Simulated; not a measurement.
**C3H5B: a spread of methods and bases**

How do the results and run time of C3H5B respond when the settings are drawn wide?

Program: an electronic-structure code, Gaussian basis. Level of theory: the settings change from run to run. These are calculated values, not measurements.

1 further run of the same task is left out (it didn't finish).

### 1 The relaxed structure

The geometry comes from an earlier relaxation with PBE0-D4 in a triple-zeta def2 set; it is a stationary point, not always the lowest conformer.

SMILES `CC1=CB1`, 9 atoms, charge 0, spin multiplicity 1.

Atoms are counted from 1 here; the program's logs count them from 0.

Bond lengths: C1–C2 1.474 Å, C1–H5 1.092 Å, C1–H6 1.093 Å, C1–H7 1.093 Å, C2–C3 1.349 Å, C2–B4 1.472 Å, C3–B4 1.463 Å, C3–H8 1.082 Å, B4–H9 1.183 Å. Angles: C2–C1–H5 112.9°, C2–C1–H6 109.9°, C2–C1–H7 109.7°, H5–C1–H6 109.0°, H5–C1–H7 108.8°, H6–C1–H7 106.2°, C1–C2–C3 141.0°, C1–C2–B4 156.7°, C3–C2–B4 62.3°, C2–C3–B4 63.0°, C2–C3–H8 138.8°, B4–C3–H8 158.2°, C2–B4–C3 54.7°, C2–B4–H9 153.0°, C3–B4–H9 152.3°.

Coordinates:

```xyz
9
C3H5B
C    -0.0221    0.9895   -0.8827
C     0.0091   -0.0622    0.1497
C     0.0658   -1.4038    0.2775
B     0.0159   -0.6205    1.5122
H    -0.0167    0.5888   -1.8987
H    -0.9095    1.6142   -0.7516
H     0.8386    1.6525   -0.7599
H     0.1115   -2.2812   -0.3548
H    -0.0040   -0.5236    2.6914
```

### 2 B3LYP5/aug-pcseg-2

Set apart from the defaults: relativity set to none.

Contents of in.yaml:

```yaml
crystal:
  periodic: [false, false, false]
  atoms:
    - {symbol: C, position_ang: [-0.022144, 0.989527, -0.882723]}
    - {symbol: C, position_ang: [0.009110, -0.062240, 0.149657]}
    - {symbol: C, position_ang: [0.065836, -1.403783, 0.277483]}
    - {symbol: B, position_ang: [0.015913, -0.620546, 1.512191]}
    - {symbol: H, position_ang: [-0.016710, 0.588756, -1.898661]}
    - {symbol: H, position_ang: [-0.909521, 1.614235, -0.751588]}
    - {symbol: H, position_ang: [0.838602, 1.652466, -0.759884]}
    - {symbol: H, position_ang: [0.111547, -2.281163, -0.354825]}
    - {symbol: H, position_ang: [-0.004033, -0.523553, 2.691352]}
basis:
  gaussian: {orbitals: aug-pcseg-2}
hamiltonian: {xc: {name: B3LYP5}, pseudopotentials: {relativity: none}}
```

Started as:

```console
$ dft run in.yaml --threads 2 --pin off --events-out ev --progress --plain --max-ram 4352MiB
```

The log of the run:

```text
Functional definition: B3LYP5
  name "B3LYP5"
  cite "Stephens, Devlin, Chabalowski & Frisch, J. Phys. Chem. 98, 11623 (1994) doi:10.1021/j100096a001"
  cite "Becke, Phys. Rev. A 38, 3098 (1988) doi:10.1103/PhysRevA.38.3098"
  cite "Lee, Yang & Parr, Phys. Rev. B 37, 785 (1988) doi:10.1103/PhysRevB.37.785"
  cite "Vosko, Wilk & Nusair, Can. J. Phys. 58, 1200 (1980) doi:10.1139/p80-159"
  parameter a0 = 0.2
  parameter ax = 0.72
  parameter ac = 0.81
  exchange = (1 - a0 - ax)*slater_x + ax*b88_x + a0*exact_x
  correlation = (1 - ac)*vwn5_c + ac*lyp_c
1109 factors; their error is unknown
mean field evaluation 1: about -3855.2746 eV, gradient 6.6e1 eV
mean field evaluation 2: about -3846.8693 eV, gradient 8.4e1 eV
mean field evaluation 4: about -3866.0932 eV, gradient 6.4e0 eV
mean field evaluation 8: about -3866.1511 eV, gradient 4.9e-1 eV
mean field evaluation 16: about -3866.1514 eV, gradient 4.8e-5 eV
mean field -3866.15137366 eV, -142.0784424103 hartree, gradient 4.8e-5 eV, S^2 0.000000; 0 other end points of the search recorded, 0 dependent functions left out
reference -3866.15166826 eV, -142.0784532369 hartree; 14, 14 occupied and 285, 285 virtual orbitals, 1109 factors
Total energy: -3866.15166826 eV, -142.0784532369 hartree
```

Wall time 5 s (2 threads of Arm Neoverse V1, shared host); peak memory 0.52 GiB.

### 3 PBE0-DH/ANO-RCC-VTZP

This run has multiplicity 3, coordinates scaled by 0.96.

Contents of in.yaml:

```yaml
crystal:
  periodic: [false, false, false]
  atoms:
    - {symbol: C, position_ang: [-0.021258, 0.949946, -0.847414]}
    - {symbol: C, position_ang: [0.008745, -0.059751, 0.143670]}
    - {symbol: C, position_ang: [0.063203, -1.347632, 0.266383]}
    - {symbol: B, position_ang: [0.015276, -0.595724, 1.451703]}
    - {symbol: H, position_ang: [-0.016042, 0.565206, -1.822715]}
    - {symbol: H, position_ang: [-0.873140, 1.549666, -0.721525]}
    - {symbol: H, position_ang: [0.805058, 1.586368, -0.729488]}
    - {symbol: H, position_ang: [0.107085, -2.189917, -0.340632]}
    - {symbol: H, position_ang: [-0.003872, -0.502611, 2.583698]}
basis:
  gaussian: {orbitals: ANO-RCC-VTZP}
magnetization: {spin_polarized: true, initial_magnetization: 2}
hamiltonian: {xc: {name: PBE0-DH}}
```

The command is unchanged.

The log of the run (excerpt; [...] marks lines left out):

```text
Functional definition: PBE0-DH
  name "PBE0-DH"
  cite "Brémond & Adamo, J. Chem. Phys. 135, 024106 (2011) doi:10.1063/1.3604569"
  cite "Perdew, Burke & Ernzerhof, Phys. Rev. Lett. 77, 3865 (1996) doi:10.1103/PhysRevLett.77.3865"
[...]
1090 factors; integrals over basis functions are off by at most 1.1e-3 eV
[...]
mean field -3856.85622955 eV, -141.7368521648 hartree, gradient 8.8e-6 eV, S^2 2.022341; 8 other end points of the search recorded, 0 dependent functions left out
4 core orbitals not correlated: weight in the atoms' cores, before any rotation towards them, 1.000 or more for the frozen orbitals, at most 0.000 for the correlated occupied ones
reference -3856.85626754 eV, -141.7368535611 hartree; 11, 9 occupied and 175, 177 virtual orbitals, 1090 factors
second order -18.90827624 eV of doubles, -0.00000000 eV of singles
Total energy: -3859.21980207 eV, -141.8237118530 hartree
Relativity: scalar
```

Wall time 30 s (2 threads of Arm Neoverse V1, shared host); peak memory 0.56 GiB.

⟨S²⟩ 2.022.

### 4 PBE-QIDH/ANO-RCC-VTZP

Options: the search for lower states set to light.

Contents of in.yaml:

```yaml
crystal:
  periodic: [false, false, false]
  atoms:
    - {symbol: C, position_ang: [-0.022144, 0.989527, -0.882723]}
    - {symbol: C, position_ang: [0.009110, -0.062240, 0.149657]}
    - {symbol: C, position_ang: [0.065836, -1.403783, 0.277483]}
    - {symbol: B, position_ang: [0.015913, -0.620546, 1.512191]}
    - {symbol: H, position_ang: [-0.016710, 0.588756, -1.898661]}
    - {symbol: H, position_ang: [-0.909521, 1.614235, -0.751588]}
    - {symbol: H, position_ang: [0.838602, 1.652466, -0.759884]}
    - {symbol: H, position_ang: [0.111547, -2.281163, -0.354825]}
    - {symbol: H, position_ang: [-0.004033, -0.523553, 2.691352]}
basis:
  gaussian: {orbitals: ANO-RCC-VTZP}
hamiltonian: {xc: {name: PBE-QIDH}}
scf: {lower_state_search: light}
```

The command is unchanged.

The log of the run (excerpt; [...] marks lines left out):

```text
Functional definition: PBE-QIDH
  name "PBE-QIDH"
  cite "Brémond, Sancho-García, Pérez-Jiménez & Adamo, J. Chem. Phys. 141, 031101 (2014) doi:10.1063/1.4890314"
  cite "Perdew, Burke & Ernzerhof, Phys. Rev. Lett. 77, 3865 (1996) doi:10.1103/PhysRevLett.77.3865"
[...]
1090 factors; integrals over basis functions are off by at most 1.2e-3 eV
[...]
mean field -3858.57733364 eV, -141.8001015738 hartree, gradient 1.3e-6 eV, S^2 0.000000; 0 other end points of the search recorded, 0 dependent functions left out
4 core orbitals not correlated: weight in the atoms' cores, before any rotation towards them, 1.000 or more for the frozen orbitals, at most 0.000 for the correlated occupied ones
reference -3858.57735009 eV, -141.8001021780 hartree; 10, 10 occupied and 176, 176 virtual orbitals, 1090 factors
second order -17.78142981 eV of doubles, -0.00000000 eV of singles
Total energy: -3864.50449336 eV, -142.0179206756 hartree
Relativity: scalar
```

Run time: 10 s. Hardware: 2 threads of Arm Neoverse V1, shared host; peak memory 0.41 GiB.

### 5 BLYP/def2-mTZVPP

This run has D3(BJ) dispersion, the search for lower states set to off.

in.yaml, as its differences from that of step 4:

```diff
@@ -13,4 +13,4 @@
 basis:
-  gaussian: {orbitals: ANO-RCC-VTZP}
-hamiltonian: {xc: {name: PBE-QIDH}}
-scf: {lower_state_search: light}
+  gaussian: {orbitals: def2-mTZVPP}
+hamiltonian: {xc: {name: BLYP}, dispersion: d3bj}
+scf: {lower_state_search: off}
```

Launched as before.

The log of the run (excerpt; [...] marks lines left out):

```text
Functional definition: BLYP
  name "BLYP"
  cite "Becke, Phys. Rev. A 38, 3098 (1988) doi:10.1103/PhysRevA.38.3098"
  cite "Lee, Yang & Parr, Phys. Rev. B 37, 785 (1988) doi:10.1103/PhysRevB.37.785"
[...]
1016 factors; their error is unknown
[...]
mean field -3866.39001891 eV, -142.0872124615 hartree, gradient 7.8e-6 eV, S^2 0.000000; 0 other end points of the search recorded, 0 dependent functions left out
reference -3866.39035500 eV, -142.0872248128 hartree; 14, 14 occupied and 87, 87 virtual orbitals, 1016 factors
Total energy: -3866.70023417 eV, -142.0986126621 hartree
Checks for a lower state left out: stability, starts, cluster_reference, orbital_swaps, neighbouring_geometries, increment
```

Wall time 0.65 s (2 threads of Arm Neoverse V1, shared host).

### 6 PBE0-DH/6-31++G**

Options: charge +1, multiplicity 2.

in.yaml, as its differences from that of step 5:

```diff
@@ -13,4 +13,5 @@
 basis:
-  gaussian: {orbitals: def2-mTZVPP}
-hamiltonian: {xc: {name: BLYP}, dispersion: d3bj}
-scf: {lower_state_search: off}
+  gaussian: {orbitals: "6-31++G**"}
+total_charge: 1
+magnetization: {spin_polarized: true, initial_magnetization: 1}
+hamiltonian: {xc: {name: PBE0-DH}}
```

Launched as before.

The log of the run (excerpt; [...] marks lines left out):

```text
Functional definition: PBE0-DH
  name "PBE0-DH"
  cite "Brémond & Adamo, J. Chem. Phys. 135, 024106 (2011) doi:10.1063/1.3604569"
  cite "Perdew, Burke & Ernzerhof, Phys. Rev. Lett. 77, 3865 (1996) doi:10.1103/PhysRevLett.77.3865"
[...]
953 factors; integrals over basis functions are off by at most 1.5e-3 eV
[...]
mean field -3850.27970716 eV, -141.4951694248 hartree, gradient 3.4e-6 eV, S^2 0.755516; 4 other end points of the search recorded, 0 dependent functions left out
4 core orbitals not correlated: weight in the atoms' cores, before any rotation towards them, 1.000 or more for the frozen orbitals, at most 0.000 for the correlated occupied ones
reference -3850.27973813 eV, -141.4951705630 hartree; 10, 9 occupied and 92, 93 virtual orbitals, 953 factors
second order -15.79474134 eV of doubles, -0.00000000 eV of singles
Total energy: -3852.25408080 eV, -141.5677263178 hartree
```

It took 6 s on 2 threads of Arm Neoverse V1, shared host.

⟨S²⟩ 0.756.

### 7 PBE-QIDH/cc-pVTZ

Options: atoms shaken by 0.15 Å, finite nuclei, the search for lower states set to full.

Contents of in.yaml:

```yaml
crystal:
  periodic: [false, false, false]
  atoms:
    - {symbol: C, position_ang: [-0.238323, 0.923831, -0.652720]}
    - {symbol: C, position_ang: [0.075754, 0.032573, 0.274410]}
    - {symbol: C, position_ang: [-0.053991, -1.212419, 0.211342]}
    - {symbol: B, position_ang: [-0.171458, -0.533129, 1.412869]}
    - {symbol: H, position_ang: [-0.093137, 0.472302, -1.814498]}
    - {symbol: H, position_ang: [-0.789270, 1.497219, -0.741309]}
    - {symbol: H, position_ang: [1.076600, 1.881904, -0.869054]}
    - {symbol: H, position_ang: [0.083273, -2.198740, -0.195443]}
    - {symbol: H, position_ang: [-0.052154, -0.622029, 2.714581]}
basis:
  gaussian: {orbitals: cc-pVTZ, nuclear_model: gaussian}
hamiltonian: {xc: {name: PBE-QIDH}}
scf: {lower_state_search: full}
```

The command is unchanged.

The log of the run (excerpt; [...] marks lines left out):

```text
Functional definition: PBE-QIDH
  name "PBE-QIDH"
  cite "Brémond, Sancho-García, Pérez-Jiménez & Adamo, J. Chem. Phys. 141, 031101 (2014) doi:10.1063/1.4890314"
  cite "Perdew, Burke & Ernzerhof, Phys. Rev. Lett. 77, 3865 (1996) doi:10.1103/PhysRevLett.77.3865"
[...]
1063 factors; integrals over basis functions are off by at most 1.1e-3 eV
[...]
mean field -3849.17105704 eV, -141.4544272842 hartree, gradient 5.7e-6 eV, S^2 0.000000; 0 other end points of the search recorded, 0 dependent functions left out
4 core orbitals not correlated: weight in the atoms' cores, before any rotation towards them, 1.000 or more for the frozen orbitals, at most 0.000 for the correlated occupied ones
reference -3849.17106891 eV, -141.4544277207 hartree; 10, 10 occupied and 176, 176 virtual orbitals, 1063 factors
second order -17.89513857 eV of doubles, -0.00000000 eV of singles
Total energy: -3855.13611510 eV, -141.6736391250 hartree
```

Run time: 4.5 s. Hardware: 2 threads of Arm Neoverse V1, shared host; peak memory 0.35 GiB.

### 8 revPBE/cc-pVDZ

Set apart from the defaults: coordinates scaled by 1.25, D4 dispersion, relativity set to none, high accuracy.

Contents of in.yaml:

```yaml
crystal:
  periodic: [false, false, false]
  atoms:
    - {symbol: C, position_ang: [-0.027680, 1.236909, -1.103404]}
    - {symbol: C, position_ang: [0.011387, -0.077800, 0.187071]}
    - {symbol: C, position_ang: [0.082295, -1.754729, 0.346853]}
    - {symbol: B, position_ang: [0.019891, -0.775682, 1.890238]}
    - {symbol: H, position_ang: [-0.020887, 0.735945, -2.373327]}
    - {symbol: H, position_ang: [-1.136902, 2.017794, -0.939485]}
    - {symbol: H, position_ang: [1.048253, 2.065583, -0.949855]}
    - {symbol: H, position_ang: [0.139434, -2.851454, -0.443531]}
    - {symbol: H, position_ang: [-0.005041, -0.654441, 3.364190]}
basis:
  gaussian: {orbitals: cc-pVDZ}
hamiltonian: {xc: {name: revPBE}, dispersion: d4, pseudopotentials: {relativity: none}}
accuracy: high
output: {forces: true}
```

The command is unchanged.

The log of the run (excerpt; [...] marks lines left out):

```text
Functional definition: revPBE
  name "revPBE"
  cite "Zhang & Yang, Phys. Rev. Lett. 80, 890 (1998) doi:10.1103/PhysRevLett.80.890"
  cite "Perdew, Burke & Ernzerhof, Phys. Rev. Lett. 77, 3865 (1996) doi:10.1103/PhysRevLett.77.3865"
[...]
1890 factors; integrals over basis functions are off by at most 3.4e-9 eV
[...]
mean field -3858.81956142 eV, -141.8090032804 hartree, gradient 1.2e-8 eV, S^2 0.000000; 0 other end points of the search recorded, 0 dependent functions left out
[...]
reference -3858.81956642 eV, -141.8090034641 hartree; 14, 14 occupied and 67, 67 virtual orbitals, 1890 factors
Total energy: -3859.26736058 eV, -141.8254595958 hartree
Atom 0 at    -0.027680     1.236909    -1.103404 Å, force     0.006518     0.653037    -0.255687 eV/Å
Atom 1 at     0.011387    -0.077800     0.187071 Å, force     0.177982    -4.550607     1.560034 eV/Å
Atom 2 at     0.082295    -1.754729     0.346853 Å, force    -0.233589     5.104250     0.713294 eV/Å
Atom 3 at     0.019891    -0.775682     1.890238 Å, force     0.068128    -0.399830    -4.100887 eV/Å
Atom 4 at    -0.020887     0.735945    -2.373327 Å, force    -0.018135     1.339779     3.889722 eV/Å
Atom 5 at    -1.136902     2.017794    -0.939485 Å, force     3.241901    -2.463158    -0.380917 eV/Å
Atom 6 at     1.048253     2.065583    -0.949855 Å, force    -3.134007    -2.595872    -0.351845 eV/Å
Atom 7 at     0.139434    -2.851454    -0.443531 Å, force    -0.165232     3.192828     2.220423 eV/Å
Atom 8 at    -0.005041    -0.654441     3.364190 Å, force     0.056434    -0.280426    -3.294139 eV/Å
Dipole moment:    -0.000792     0.091785    -0.187550 e Å
```

Wall time 3.3 s (2 threads of Arm Neoverse V1, shared host).

Largest force 5.159 eV/Å, dipole 1.00 D.

### 9 wB97X-V/aug-pcseg-2

Contents of in.yaml:

```yaml
crystal:
  periodic: [false, false, false]
  atoms:
    - {symbol: C, position_ang: [-0.022144, 0.989527, -0.882723]}
    - {symbol: C, position_ang: [0.009110, -0.062240, 0.149657]}
    - {symbol: C, position_ang: [0.065836, -1.403783, 0.277483]}
    - {symbol: B, position_ang: [0.015913, -0.620546, 1.512191]}
    - {symbol: H, position_ang: [-0.016710, 0.588756, -1.898661]}
    - {symbol: H, position_ang: [-0.909521, 1.614235, -0.751588]}
    - {symbol: H, position_ang: [0.838602, 1.652466, -0.759884]}
    - {symbol: H, position_ang: [0.111547, -2.281163, -0.354825]}
    - {symbol: H, position_ang: [-0.004033, -0.523553, 2.691352]}
basis:
  gaussian: {orbitals: aug-pcseg-2}
hamiltonian: {xc: {name: wB97X-V}}
```

Launched as before.

The log of the run (excerpt; [...] marks lines left out):

```text
Functional definition: wB97X-V
  name "wB97X-V"
  cite "Mardirossian & Head-Gordon, Phys. Chem. Chem. Phys. 16, 9904 (2014) doi:10.1039/C3CP54374A"
  cite "Becke, J. Chem. Phys. 107, 8554 (1997) doi:10.1063/1.475007"
  cite "Vydrov & Van Voorhis, J. Chem. Phys. 133, 244103 (2010) doi:10.1063/1.3521275"
[...]
      + integral(e_c_pw_opposite_spin*poly(b97_u_opposite, cos0, cos1)) + vv10(b, c)
1109 factors; their error is unknown
575 factors; integrals over basis functions are off by at most 3.3e-5 eV
[...]
mean field -3867.48377130 eV, -142.1274071208 hartree, gradient 1.1e-5 eV, S^2 0.000000; 0 other end points of the search recorded, 0 dependent functions left out
reference -3867.48376849 eV, -142.1274070174 hartree; 14, 14 occupied and 285, 285 virtual orbitals, 1109 factors
Total energy: -3867.48376849 eV, -142.1274070174 hartree
```

It took 17 s on 2 threads of Arm Neoverse V1, shared host; peak memory 0.84 GiB.

### 10 BLYP/cc-pVTZ

in.yaml, as its differences from that of step 9:

```diff
@@ -13,3 +13,4 @@
 basis:
-  gaussian: {orbitals: aug-pcseg-2}
-hamiltonian: {xc: {name: wB97X-V}}
+  gaussian: {orbitals: cc-pVTZ}
+hamiltonian: {xc: {name: BLYP}}
+output: {forces: true}
```

Same command.

The log of the run (excerpt; [...] marks lines left out):

```text
Functional definition: BLYP
  name "BLYP"
  cite "Becke, Phys. Rev. A 38, 3098 (1988) doi:10.1103/PhysRevA.38.3098"
  cite "Lee, Yang & Parr, Phys. Rev. B 37, 785 (1988) doi:10.1103/PhysRevB.37.785"
[...]
1004 factors; their error is unknown
[...]
mean field -3866.53719271 eV, -142.0926209992 hartree, gradient 1.9e-5 eV, S^2 0.000000; 0 other end points of the search recorded, 0 dependent functions left out
[...]
reference -3866.53753964 eV, -142.0926337486 hartree; 14, 14 occupied and 176, 176 virtual orbitals, 1004 factors
Total energy: -3866.53753964 eV, -142.0926337486 hartree
Atom 0 at    -0.022144     0.989527    -0.882723 Å, force    -0.004036     0.135895    -0.135707 eV/Å
Atom 1 at     0.009110    -0.062240     0.149657 Å, force    -0.012383     0.285787    -0.024675 eV/Å
Atom 2 at     0.065836    -1.403783     0.277483 Å, force     0.023692    -0.540293    -0.085223 eV/Å
Atom 3 at     0.015913    -0.620546     1.512191 Å, force    -0.008178     0.033391     0.545247 eV/Å
Atom 4 at    -0.016710     0.588756    -1.898661 Å, force     0.000393    -0.034867    -0.182095 eV/Å
Atom 5 at    -0.909521     1.614235    -0.751588 Å, force    -0.131924     0.124585    -0.007621 eV/Å
Atom 6 at     0.838602     1.652466    -0.759884 Å, force     0.125218     0.131275    -0.008618 eV/Å
Atom 7 at     0.111547    -2.281163    -0.354825 Å, force     0.006725    -0.132144    -0.094157 eV/Å
Atom 8 at    -0.004033    -0.523553     2.691352 Å, force     0.000495    -0.003629    -0.007152 eV/Å
Dipole moment:     0.000830     0.105350    -0.307273 e Å
```

It took 2.3 s on 2 threads of Arm Neoverse V1, shared host.

Largest force 0.547 eV/Å, dipole 1.56 D.

### 11 The runs in one table

| level | charge | multiplicity | geometry | functions | energy (eV) | time |
| --- | --- | --- | --- | --- | --- | --- |
| B3LYP5/aug-pcseg-2 | 0 | 1 | relaxed | 299 | -3866.152 | 5 s |
| PBE0-DH/ANO-RCC-VTZP | 0 | 3 | scaled | 190 | -3859.220 | 30 s |
| PBE-QIDH/ANO-RCC-VTZP | 0 | 1 | relaxed | 190 | -3864.504 | 10 s |
| BLYP/def2-mTZVPP | 0 | 1 | relaxed | 101 | -3866.700 | 0.65 s |
| PBE0-DH/6-31++G** | 1 | 2 | relaxed | 106 | -3852.254 | 6 s |
| PBE-QIDH/cc-pVTZ | 0 | 1 | shaken | 190 | -3855.136 | 4.5 s |
| revPBE/cc-pVDZ | 0 | 1 | scaled | 81 | -3859.267 | 3.3 s |
| wB97X-V/aug-pcseg-2 | 0 | 1 | relaxed | 299 | -3867.484 | 17 s |
| BLYP/cc-pVTZ | 0 | 1 | relaxed | 190 | -3866.538 | 2.3 s |

### 12 What came out

| quantity | value |
| --- | --- |
| runs | 9 |
| quickest | BLYP/def2-mTZVPP, 0.65 s |
| slowest | PBE0-DH/ANO-RCC-VTZP, 30 s |
| spread of total energies, same state and geometry | 3.0 eV |

**Reading.** PBE0-DH/ANO-RCC-VTZP took 46 times as long as BLYP/def2-mTZVPP. The jobs differ in tasks and options as well as level. The totals spread over 3 eV; they can't be compared across methods or bases. At the PBE0-D4/def2-TZVP geometry and in the same state, runs without warnings or point charges leave forces up to 0.55 eV/Å (BLYP/cc-pVTZ), against 5.2 eV/Å where the atoms were moved.
